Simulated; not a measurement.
**GaN: two normal modes frozen in**

Aim: map the energy of GaN (F-43m, No. 216; 4 atoms in the cell) over two coordinates, and find its wells, ridges and stiffness.

Computed with an electronic-structure code (DFT PBE, scalar-relativistic, plane waves, PAW, unless a step's input says otherwise).

1 further run of the same task is left out (set aside as unsound or not needed).

### 1 The structure to begin with

Symmetry: F-43m, No. 216, cubic system. The conventional cell has a = 4.507 Å, b = 4.507 Å, c = 4.507 Å, α = 90.00°, β = 90.00°, γ = 90.00°. Ga (site symmetry -43m) has 4 N at 1.95 Å as nearest neighbours. N (site symmetry -43m) has 4 Ga at 1.95 Å as nearest neighbours.

Structure file:

```xyz
2
Lattice="0.0000 2.2535 2.2535 2.2535 0.0000 2.2535 2.2535 2.2535 0.0000" Properties=species:S:1:pos:R:3 pbc="T T T"
Ga    0.0000    0.0000    0.0000
N     3.3803    3.3803    3.3803
```

Source of the structure: the Materials Project (structure only).

### 2 Probe: one point at the start

input.yaml reads:

```yaml
crystal:
  lattice:
    - [0.0, 2.2535006075, 2.2535006075]
    - [2.2535006075, 0.0, 2.2535006075]
    - [2.2535006075, 2.2535006075, 0.0]
  atoms:
    - { symbol: Ga, position: [0.0, 0.0, 0.0] }
    - { symbol: "N", position: [0.75, 0.75, 0.75] }
basis:
  ecutwfc: 520.0
kpoints:
  mp_grid: { grid: [8, 8, 8] }
hamiltonian:
  xc: pbe
  pseudopotentials: { kind: paw, paw: { folder: soft_1 } }
scf:
  occupations: { method: gaussian, width: 0.1 }
output:
  forces: true
  stress: true
  eigenvalues: true
```

Command:

```bash
$ dft run input.yaml --threads 1 --pin off --max-ram 2048MiB --backend cpu --events-out ev --progress --plain --runs-dir out
```

The log of the run, cut to the lines that bear on the results:

```text
[...]
SCF converged after 7 iterations
Free energy (F): -4167.906725 eV
[...]
E sigma→0 (E₀):  -4167.906725 eV
Fermi energy:    10.500736 eV
[...]
--- Forces (eV/Å), atoms counted from 1 ---
  atom   1  Ga     0.00000000    -0.00000000    -0.00000000
  atom   2  N      0.00000000    -0.00000000     0.00000000
[...]
--- Stress (GPa, compression-positive) ---
        5.041518       0.000000      -0.000000
       -0.000000       5.041518       0.000000
       -0.000000       0.000000       5.041518
  P = ⅓ Tr σ = 5.0415 GPa (50.415 kbar)
--- Band table (eV; the first three rows and the last of 29) ---
  k-point 0: bands = ["-6.2936", "-3.8491", "-3.8491", "-3.8491", "-3.5332", "-3.5332", "9.6378", "9.6378", "9.6378", "11.3573", "19.9564", "19.9564", "19.9564"]
[...]
```

Wall time 2.7 s (1 thread of Arm Neoverse N1, shared host); peak memory 0.27 GiB.

The probe gives pressure 5.0 GPa, largest force 0.00 eV/Å, gap on this mesh 1.72 eV. The gap decides the next run's mesh: 10×10×10 points and a smearing of 0.02 eV.

### 3 The relaxation

Edit input.yaml of step 2 so:

```diff
@@ -11,3 +11,3 @@
 kpoints:
-  mp_grid: { grid: [8, 8, 8] }
+  mp_grid: { grid: [10, 10, 10] }
 hamiltonian:
@@ -16,3 +16,3 @@
 scf:
-  occupations: { method: gaussian, width: 0.1 }
+  occupations: { method: gaussian, width: 0.02 }
 output:
@@ -21 +21,10 @@
   eigenvalues: true
+  write_density: true
+  write_potential: true
+  elf: true
+  volumetric_format: npy
+relax:
+  adjacent_minimum: "off"
+  f_tol: 0.005
+  max_steps: 80
+  cell: { stress_tol: 0.05 }
```

Command:

```bash
$ dft run input.yaml --threads 1 --pin off --max-ram 2048MiB --backend cpu --events-out ev --progress --plain --runs-dir out
```

The log of the run:

```text
Warning: RAYON_NUM_THREADS=1 ignored (pool sized by the plan → 1); use --threads N
Engine: dft, aarch64-unknown-linux-gnu
Pseudopotentials: kind: paw
Pseudopotential: Ga, paw, valence charge 13, recommended cutoff 420 eV (normal), <dir>
Pseudopotential: N, paw, valence charge 5, recommended cutoff 420 eV (normal), <dir>
Functional definition: PBE
  parameter kappa = 0.804
  parameter beta = 0.06672455060314922
  exchange = pbe_x(kappa = kappa, mu = beta*pi^2/3)
  correlation = pbe_c(beta = beta)
Crystal: 2 atoms, lattice volume = 22.888 Å³
Basis set: ecut = 520 eV, 609 PW (Γ), exchange–correlation on 48×48×48 points (8 copies of the dense FFT grid, shifted against one another)
Bands: 13, of which v1, the nominal top of the filled ones, is band 9 counted from 1 (8 counted from 0)
Symmetry: 24 space group operations
Space group: F-43m (ITA 216), of the structure as read, at distance tolerance 2.8e-5 Å
k-points: 47 of 1000 (time reversal used)
Non-local potential: Ga, projectors of the file, l = 0: 2, l = 1: 2, l = 2: 3, l = 3: 1
Non-local potential: N, projectors of the file, l = 0: 2, l = 1: 2, l = 2: 1
PAW form: soft (Blöchl's): semilocal exchange-correlation on the pseudo side does not see the compensation charge
PAW one-centre angular grid: Ga, 590 points (default); XC on 64 Gauss nodes
PAW one-centre angular grid: N, 110 points (default); XC on 64 Gauss nodes
Initial density: superposition of atomic densities (chi_scale 0.1, normalization cell, long waves kept (reshape's long-wave potential 0.00 eV rms))
Initial wavefunctions: pseudopotential atomic-orbital guess
Functional: x = pbe(κ = 0.804, μ = 0.2195149727645171), c = pbe(β = 0.06672455060314922)
SCF iter   1: F=—  HF=-4168.586513 eV  |F-HF|=—  |Δ(HF+E_count)|=         —  Δρ=1.12e-1  dr2=2.52e0  ethr=3.10e-3  ⟨swp⟩=4.9  Hψ=3183  notcnv=0
preconditioner: auto → none  [insulator: Δε(μ)=2.564 eV  Ē_g=19.105 eV  σ=0.020 eV  W_gap=1.00  n_scr=8 (ndim 8)  ℏωp=32.9 eV  f_vac=0.000  D(μ)=0.00/eV (n_scr^D=0)  ε∞_Penn≈4.0]
SCF iter   2: F=—  HF=-4167.986565 eV  |F-HF|=—  |Δ(HF+E_count)|=   6.00e-1  Δρ=4.34e-2  dr2=3.62e-1  ethr=3.10e-3  ⟨swp⟩=2.7  Hψ=1515  notcnv=0
SCF iter   3: F=—  HF=-4167.914268 eV  |F-HF|=—  |Δ(HF+E_count)|=   7.23e-2  Δρ=1.17e-2  dr2=1.28e-2  ethr=2.01e-3  ⟨swp⟩=2.6  Hψ=1091  notcnv=0
SCF iter   4: F=—  HF=-4167.907331 eV  |F-HF|=—  |Δ(HF+E_count)|=   6.94e-3  Δρ=2.13e-3  dr2=5.28e-4  ethr=7.12e-5  ⟨swp⟩=2.0  Hψ=1298  notcnv=0
SCF iter   5: F=—  HF=-4167.907148 eV  |F-HF|=—  |Δ(HF+E_count)|=   1.83e-4  Δρ=3.74e-4  dr2=1.39e-5  ethr=2.94e-6  ⟨swp⟩=2.0  Hψ=1217  notcnv=0
SCF iter   6: F=—  HF=-4167.907165 eV  |F-HF|=—  |Δ(HF+E_count)|=   1.69e-5  Δρ=2.45e-5  dr2=7.75e-8  ethr=5.56e-10  ⟨swp⟩=7.0  Hψ=4638  notcnv=0
SCF iter   7: F=-4167.907165 eV  HF=-4167.907165 eV  |F-HF|=4.26e-10  |Δ(HF+E_count)|=   1.19e-7  Δρ=1.90e-6  dr2=6.46e-10  ethr=4.31e-10  ⟨swp⟩=8.8  Hψ=4294  notcnv=0
SCF 1 converged in 7 iterations: F = -4167.907165 eV  dr2 = 6.46e-10
relax step   1: F+E_penalty+E_count = -4167.90716496 eV  Δ(F+E_penalty+E_count) = +0.000e0 eV  max|allowed force component| = 9.252e-18 eV/Å  Δτ_max = 0.0000 Å  P = +5.051 GPa  Ω = 22.888 Å³  (7 SCF iters, dr2 threshold 1.00e-7 eV, accepted)
Crystal: 2 atoms, lattice volume = 23.255 Å³
Initial density: handed on by an earlier stage of this run
Initial wavefunctions: those handed on with the density
iter 1 solved again at ethr=1.30e-5 eV; its pass at ethr=3.10e-3 eV (dr2=2.35e-3 eV) is discarded
SCF iter   1: F=—  HF=-4167.915826 eV  |F-HF|=—  |Δ(HF+E_count)|=         —  Δρ=3.08e-3  dr2=2.39e-3  ethr=1.30e-5  ⟨swp⟩=1.9  Hψ=3810  notcnv=0
preconditioner: auto → none  [insulator: Δε(μ)=1.596 eV  Ē_g=18.627 eV  σ=0.020 eV  W_gap=1.00  n_scr=8 (ndim 8)  ℏωp=32.7 eV  f_vac=0.003  D(μ)=0.00/eV (n_scr^D=0)  ε∞_Penn≈4.1]
SCF iter   2: F=—  HF=-4167.915289 eV  |F-HF|=—  |Δ(HF+E_count)|=   5.37e-4  Δρ=1.08e-3  dr2=3.39e-4  ethr=1.30e-5  ⟨swp⟩=2.7  Hψ=1037  notcnv=0
SCF iter   3: F=—  HF=-4167.915231 eV  |F-HF|=—  |Δ(HF+E_count)|=   5.77e-5  Δρ=3.08e-4  dr2=1.11e-5  ethr=1.89e-6  ⟨swp⟩=2.8  Hψ=985  notcnv=0
SCF iter   4: F=—  HF=-4167.915231 eV  |F-HF|=—  |Δ(HF+E_count)|=   7.97e-7  Δρ=9.60e-5  dr2=9.70e-7  ethr=6.16e-8  ⟨swp⟩=2.1  Hψ=947  notcnv=0
iter 5 did not close the SCF: its close was put off for the readings that it lacked (scf_convergence_deferred on its scf_iter line)
SCF iter   5: F=-4167.915231 eV  HF=-4167.915231 eV  |F-HF|=4.90e-9  |Δ(HF+E_count)|=   7.39e-7  Δρ=6.98e-6  dr2=7.57e-9  ethr=5.39e-9  ⟨swp⟩=2.3  Hψ=840  notcnv=0
SCF iter   6: F=-4167.915231 eV  HF=-4167.915231 eV  |F-HF|=2.16e-10  |Δ(HF+E_count)|=   1.02e-8  Δρ=1.04e-6  dr2=1.32e-10  ethr=4.20e-11  ⟨swp⟩=4.4  Hψ=3125  notcnv=0
SCF 2 converged in 6 iterations: F = -4167.915231 eV  dr2 = 1.32e-10
relax step   2: F+E_penalty+E_count = -4167.91523135 eV  Δ(F+E_penalty+E_count) = -8.066e-3 eV  max|allowed force component| = 5.089e-17 eV/Å  Δτ_max = 0.0000 Å  P = +2.070 GPa  Ω = 23.255 Å³  energy of the carried Pulay correction = -4.212e-5 eV  (6 SCF iters, dr2 threshold 2.00e-7 eV, accepted)
Crystal: 2 atoms, lattice volume = 23.517 Å³
iter 1 solved again at ethr=6.27e-6 eV; its pass at ethr=3.10e-3 eV (dr2=1.13e-3 eV) is discarded
SCF iter   1: F=—  HF=-4167.917234 eV  |F-HF|=—  |Δ(HF+E_count)|=         —  Δρ=2.13e-3  dr2=1.16e-3  ethr=6.27e-6  ⟨swp⟩=2.0  Hψ=3856  notcnv=0
preconditioner: auto → none  [insulator: Δε(μ)=1.531 eV  Ē_g=18.546 eV  σ=0.020 eV  W_gap=1.00  n_scr=8 (ndim 8)  ℏωp=32.5 eV  f_vac=0.003  D(μ)=0.00/eV (n_scr^D=0)  ε∞_Penn≈4.1]
SCF iter   2: F=—  HF=-4167.916974 eV  |F-HF|=—  |Δ(HF+E_count)|=   2.60e-4  Δρ=7.50e-4  dr2=1.66e-4  ethr=6.27e-6  ⟨swp⟩=2.0  Hψ=907  notcnv=0
SCF iter   3: F=—  HF=-4167.916955 eV  |F-HF|=—  |Δ(HF+E_count)|=   1.92e-5  Δρ=2.09e-4  dr2=5.11e-6  ethr=9.25e-7  ⟨swp⟩=2.8  Hψ=984  notcnv=0
SCF iter   4: F=—  HF=-4167.916952 eV  |F-HF|=—  |Δ(HF+E_count)|=   3.42e-6  Δρ=6.65e-5  dr2=4.69e-7  ethr=2.84e-8  ⟨swp⟩=2.1  Hψ=940  notcnv=0
iter 5 did not close the SCF: its close was put off for the readings that it lacked (scf_convergence_deferred on its scf_iter line)
SCF iter   5: F=-4167.916952 eV  HF=-4167.916952 eV  |F-HF|=3.71e-9  |Δ(HF+E_count)|=   3.79e-7  Δρ=4.63e-6  dr2=4.16e-9  ethr=2.60e-9  ⟨swp⟩=2.6  Hψ=994  notcnv=0
SCF iter   6: F=-4167.916952 eV  HF=-4167.916952 eV  |F-HF|=1.34e-10  |Δ(HF+E_count)|=   5.72e-9  Δρ=7.23e-7  dr2=7.07e-11  ethr=2.31e-11  ⟨swp⟩=4.3  Hψ=3118  notcnv=0
SCF 3 converged in 6 iterations: F = -4167.916952 eV  dr2 = 7.07e-11
relax step   3: F+E_penalty+E_count = -4167.91695201 eV  Δ(F+E_penalty+E_count) = -1.721e-3 eV  max|allowed force component| = 1.388e-17 eV/Å  Δτ_max = 0.0000 Å  P = +0.092 GPa  Ω = 23.517 Å³  energy of the carried Pulay correction = -7.176e-5 eV  (6 SCF iters, dr2 threshold 2.00e-7 eV, accepted)
Crystal: 2 atoms, lattice volume = 23.529 Å³
iter 1 solved again at ethr=1.34e-8 eV; its pass at ethr=3.10e-3 eV (dr2=2.41e-6 eV) is discarded
SCF iter   1: F=—  HF=-4167.916947 eV  |F-HF|=—  |Δ(HF+E_count)|=         —  Δρ=9.88e-5  dr2=2.49e-6  ethr=1.34e-8  ⟨swp⟩=2.1  Hψ=3676  notcnv=0
preconditioner: auto → none  [insulator: Δε(μ)=1.542 eV  Ē_g=18.548 eV  σ=0.020 eV  W_gap=1.00  n_scr=8 (ndim 8)  ℏωp=32.5 eV  f_vac=0.001  D(μ)=0.00/eV (n_scr^D=0)  ε∞_Penn≈4.1]
SCF iter   2: F=—  HF=-4167.916954 eV  |F-HF|=—  |Δ(HF+E_count)|=   7.20e-6  Δρ=3.46e-5  dr2=3.56e-7  ethr=1.34e-8  ⟨swp⟩=2.0  Hψ=903  notcnv=0
iter 3 did not close the SCF: its close was put off for the readings that it lacked (scf_convergence_deferred on its scf_iter line)
SCF iter   3: F=-4167.916954 eV  HF=-4167.916954 eV  |F-HF|=2.06e-8  |Δ(HF+E_count)|=   5.83e-8  Δρ=9.79e-6  dr2=1.12e-8  ethr=1.98e-9  ⟨swp⟩=2.9  Hψ=1012  notcnv=0
iter 4 did not close the SCF: its close was put off for the readings that it lacked (scf_convergence_deferred on its scf_iter line)
SCF iter   4: F=-4167.916954 eV  HF=-4167.916954 eV  |F-HF|=7.08e-10  |Δ(HF+E_count)|=   7.47e-9  Δρ=3.09e-6  dr2=1.03e-9  ethr=6.25e-11  ⟨swp⟩=2.0  Hψ=935  notcnv=0
iter 5 did not close the SCF: its close was put off for the readings that it lacked (scf_convergence_deferred on its scf_iter line)
SCF iter   5: F=-4167.916954 eV  HF=-4167.916954 eV  |F-HF|=9.09e-12  |Δ(HF+E_count)|=  8.59e-10  Δρ=2.11e-7  dr2=8.17e-12  ethr=5.72e-12  ⟨swp⟩=2.6  Hψ=987  notcnv=0
SCF iter   6: F=-4167.916954 eV  HF=-4167.916954 eV  |F-HF|=2.73e-12  |Δ(HF+E_count)|=  1.09e-11  Δρ=3.35e-8  dr2=1.54e-13  ethr=1.00e-12  ⟨swp⟩=4.0  Hψ=2658  notcnv=0
SCF 4 converged in 6 iterations: F = -4167.916954 eV  dr2 = 1.54e-13
relax step   4: F+E_penalty+E_count = -4167.91695424 eV  Δ(F+E_penalty+E_count) = -2.229e-6 eV  max|allowed force component| = 4.221e-17 eV/Å  Δτ_max = 0.0000 Å  P = +0.002 GPa  Ω = 23.529 Å³  energy of the carried Pulay correction = -7.315e-5 eV  (6 SCF iters, accepted)
Initial wavefunctions: pseudopotential atomic-orbital guess (no wavefunctions were taken with the density)
iter 1 solved again at ethr=1.05e-8 eV; its pass at ethr=3.10e-3 eV (dr2=1.90e-6 eV) is discarded
SCF iter   1: F=—  HF=-4167.916966 eV  |F-HF|=—  |Δ(HF+E_count)|=         —  Δρ=1.32e-4  dr2=1.00e-7  ethr=1.05e-8  ⟨swp⟩=3.0  Hψ=5149  notcnv=0
preconditioner: auto → none  [insulator: Δε(μ)=1.543 eV  Ē_g=18.549 eV  σ=0.020 eV  W_gap=1.00  n_scr=8 (ndim 8)  ℏωp=32.5 eV  f_vac=0.001  D(μ)=0.00/eV (n_scr^D=0)  ε∞_Penn≈4.1]
SCF iter   2: F=—  HF=-4167.917013 eV  |F-HF|=—  |Δ(HF+E_count)|=   4.69e-5  Δρ=6.67e-5  dr2=3.15e-8  ethr=5.56e-10  ⟨swp⟩=2.3  Hψ=995  notcnv=0
SCF iter   3: F=—  HF=-4167.917026 eV  |F-HF|=—  |Δ(HF+E_count)|=   1.33e-5  Δρ=6.35e-6  dr2=2.12e-9  ethr=1.75e-10  ⟨swp⟩=2.0  Hψ=948  notcnv=0
SCF iter   4: F=—  HF=-4167.917026 eV  |F-HF|=—  |Δ(HF+E_count)|=   7.82e-8  Δρ=1.06e-6  dr2=2.33e-11  ethr=1.18e-11  ⟨swp⟩=2.0  Hψ=1029  notcnv=0
iter 5 did not close the SCF: its close was put off for the readings that it lacked (scf_convergence_deferred on its scf_iter line)
SCF iter   5: F=-4167.917026 eV  HF=-4167.917026 eV  |F-HF|=1.82e-12  |Δ(HF+E_count)|=   2.97e-9  Δρ=6.73e-8  dr2=1.02e-12  ethr=1.00e-12  ⟨swp⟩=1.0  Hψ=611  notcnv=0
SCF iter   6: F=-4167.917026 eV  HF=-4167.917026 eV  |F-HF|=9.09e-13  |Δ(HF+E_count)|=  9.09e-13  Δρ=3.61e-8  dr2=1.69e-13  ethr=1.00e-12  ⟨swp⟩=3.0  Hψ=2256  notcnv=0
SCF 5 converged in 6 iterations: F = -4167.917026 eV  dr2 = 1.69e-13
relax step   5: F+E_penalty+E_count = -4167.91702633 eV  Δ(F+E_penalty+E_count) = -7.209e-5 eV  max|allowed force component| = 3.123e-17 eV/Å  Δτ_max = 0.0000 Å  P = +0.004 GPa  Ω = 23.529 Å³  stress off target by 3.63e-3 GPa  SCF on the basis re-selected at this cell (its energy is not comparable with the rows above)  (6 SCF iters)
basis re-selected at this cell: Δ(F+E_penalty+E_count) = -7.209e-5 eV, ΔP = +0.002 GPa vs the last step (what re-selecting the basis moved, of the pressure what is left beyond the Pulay correction that the steps carried, after the strain that the cell walked since its last selection, with what the two solves' SCF thresholds leave and, on support functions, any second-order correction that the steps lacked; it is no measure of the basis error at this ecutwfc). This SCF's stress stands 3.63e-3 GPa from its target on what of the cell is left free (relax.cell.stress_tol is 5.00e-2 GPa) and its largest allowed force component is 3.12e-17 eV/Å (relax.f_tol is 5.00e-3 eV/Å): within both
SCF converged after 6 iterations
Free energy (F): -4167.917026 eV
Harris-Foulkes:  -4167.917026 eV  (|F-HF|=9.09e-13)
Internal energy: -4167.917026 eV  (E = F + TS)
E sigma→0 (E₀):  -4167.917026 eV
Fermi energy:    9.995562 eV
--- Per-component energies (eV) ---
  E_band       = -12.491870
  E_kinetic    = 239.538000
  E_local      = -1436.230725  (includes V_loc(G=0)·N_el)
  E_nonlocal   = -54.461833
  E_hartree    = 902.747169
  E_xc         = -121.925819
  E_vxc        = -130.412983  (∫ρ·V_xc dr)
  E_paw        = -2124.703101  (= ΣΔE_a)
  E_vpaw       = -436.418645  (= ΣTr[D̂ρ^β])
  E_aug_tail   = -0.000024  (compensation charges beyond the density's cutoff)
  E_ewald      = -1572.880694
  E_smearing   = -0.000000  (= −TS)
  E_closure    = 0.000000  (closes the sum)
  Σ components = -4167.917026   (vs F -4167.917026, Δ=0.00e0)
--- Forces (eV/Å), atoms counted from 1 ---
  atom   1  Ga     0.00000000    -0.00000000    -0.00000000
  atom   2  N      0.00000000    -0.00000000    -0.00000000
  max |Σ_I F_I| component: 1.78e-16 eV/Å
--- Stress (GPa, compression-positive) ---
        0.003631      -0.000000      -0.000000
       -0.000000       0.003631      -0.000000
       -0.000000      -0.000000       0.003631
  P = ⅓ Tr σ = 0.0036 GPa (0.036 kbar)
--- Band table (eV; the first three rows and the last of 47) ---
  k-point 0: bands = ["-6.4759", "-4.2403", "-4.2403", "-4.2403", "-3.9510", "-3.9510", "9.2239", "9.2239", "9.2239", "10.7670", "19.3690", "19.3690", "19.3690"]
  k-point 1: bands = ["-6.3732", "-4.2278", "-4.2278", "-4.1983", "-3.9521", "-3.9521", "8.1127", "9.1212", "9.1212", "11.6476", "18.8695", "19.5267", "19.5267"]
  k-point 2: bands = ["-6.1200", "-4.1990", "-4.1990", "-4.0258", "-3.9508", "-3.9508", "6.3401", "8.8684", "8.8684", "12.7202", "18.0940", "19.7831", "19.7831"]
  k-point 46: bands = ["-5.5329", "-4.1089", "-4.0721", "-3.9521", "-3.9255", "-2.0174", "3.5813", "5.7545", "5.7974", "15.0003", "17.1640", "19.7261", "20.2876"]
--- Relaxed structure (4 steps of the walk, 4 accepted, 1 SCFs on fresh bases) ---
  F+E_penalty+E_count = -4167.91702633 eV   max|allowed force component| = 3.123e-17 eV/Å   (the final SCF, on the basis selected at the relaxed cell)
  cell:  # Å, volume = 23.5290 Å³
    - [3.18204122080721e-34, 2.274352814382123, 2.274352814382123]
    - [2.274352814382123, -8.92993988754874e-35, 2.274352814382123]
    - [2.274352814382123, 2.274352814382123, 5.094081971978697e-34]
  atoms:
    - { symbol: Ga, position: [1.780498322233863e-34, -2.029768087346604e-34, -1.673668422899831e-34] }
    - { symbol: N, position: [0.7499999999999999, 0.7499999999999999, 0.7499999999999999] }
```

Wall time 21 s (1 thread of Arm Neoverse N1, shared host); peak memory 0.3 GiB.

Step by step:

```
step  energy from step 1 (eV/cell)  largest force component (eV/Å)  pressure (GPa)  volume (Å³)
   1                        0.0000                          0.0000            5.05        22.89
   2                       -0.0081                          0.0000            2.07        23.25
   3                       -0.0098                          0.0000            0.09        23.52
   4                       -0.0098                          0.0000            0.00        23.53
   5                       -0.0099                          0.0000            0.00        23.53
```

Step 1 is the start. Step 5 repeats the geometry before it on a plane-wave basis chosen anew for that cell, so its energy need not be comparable with the rows above.

Lengths and angles in the start's conventional setting:

|  | before | after | change |
| --- | --- | --- | --- |
| a (Å) | 4.507 | 4.549 | +0.9 % |
| b (Å) | 4.507 | 4.549 | +0.9 % |
| c (Å) | 4.507 | 4.549 | +0.9 % |
| volume (Å³/atom) | 11.44 | 11.76 | +2.8 % |
| shortest distance (Å) | 1.952 | 1.970 | +0.9 % |
| space group (0.01 Å) | F-43m | F-43m | same |

The run keeps the 24 symmetry operations of the start, so it could not have lowered the symmetry.

Axes a, b and c in the maps are those of this run's conventional cell (a, b, c = 4.549, 4.549, 4.549 Å).

Density in a lattice plane of the grid's cell (edges 4.55 and 4.55 Å, at 0.000 of the third edge), which holds Ga.

Ten even steps from '0' (0.04 e/Å³) to '9' (51.38 e/Å³):
```
541000000000000000000014
110000000000000000000001
000000000000000000000000
000000000000000000000000
000000000000000000000000
000000000000000000000000
000000000000000000000000
000000000001110000000000
000000000014541000000000
000000000026962000000000
000000000014541000000000
000000000001110000000000
000000000000000000000000
000000000000000000000000
000000000000000000000000
000000000000000000000000
000000000000000000000000
110000000000000000000001
541000000000000000000014
962000000000000000000026
```
Columns run along the first of these edges and rows up along the second, over one cell in 24 and 20 even steps from the bottom left corner. Atoms in the plane (fractional): Ga at (0.00, 0.00), Ga at (0.50, 0.50).

ELF in the same plane.

Ten even steps from ' ' (0.01) to '@' (0.49):
```
      ::------::..              ..::------::    
  ..::--========--..          ..--========--::..
::----====**##**++--::......::--++**##**++==----
----====**%%@@%%##++--::::::--++##%%@@%%**++==--
----==++%%@@@@@@%%++==------==++%%@@@@@@%%++==--
::::--++##%%@@%%**====------====**%%@@%%##++--::
....::--++**##**++==----::----==++**##**++--::..
      ..--========--::..  ..::--========--..    
        ..::------::          ::------::..      
        ..::------..    ##    ..------::..      
        ..::------::          ::------::..      
      ..--========--::..  ..::--========--..    
....::--++**##**++==----::----====**##**++--::..
::::--++##%%@@%%**++==------====**%%@@%%##++--::
----==++%%@@@@@@%%++==------==++%%@@@@@@%%++==--
----====**%%@@%%##++--::::::--++##%%@@%%**====--
::----==++**##**++--::......::--++**##**++==----
  ..::--========--..          ..--========--::..
      ::------::..              ..::------::    
##    ..------::..              ..::------..    
```
Columns run along the first of these edges and rows up along the second, over one cell in 24 and 20 even steps from the bottom left corner. Atoms in the plane (fractional): Ga at (0.00, 0.00), Ga at (0.50, 0.50).

Both are smooth fields of the valence electrons: close to the nuclei they are not physical.

Outside the cores ELF peaks at 0.84 on the N–Ga line, 0.7 Å from N; 0.84 in the shell around N, 0.7 Å from N.

[end of part 1 of 3]
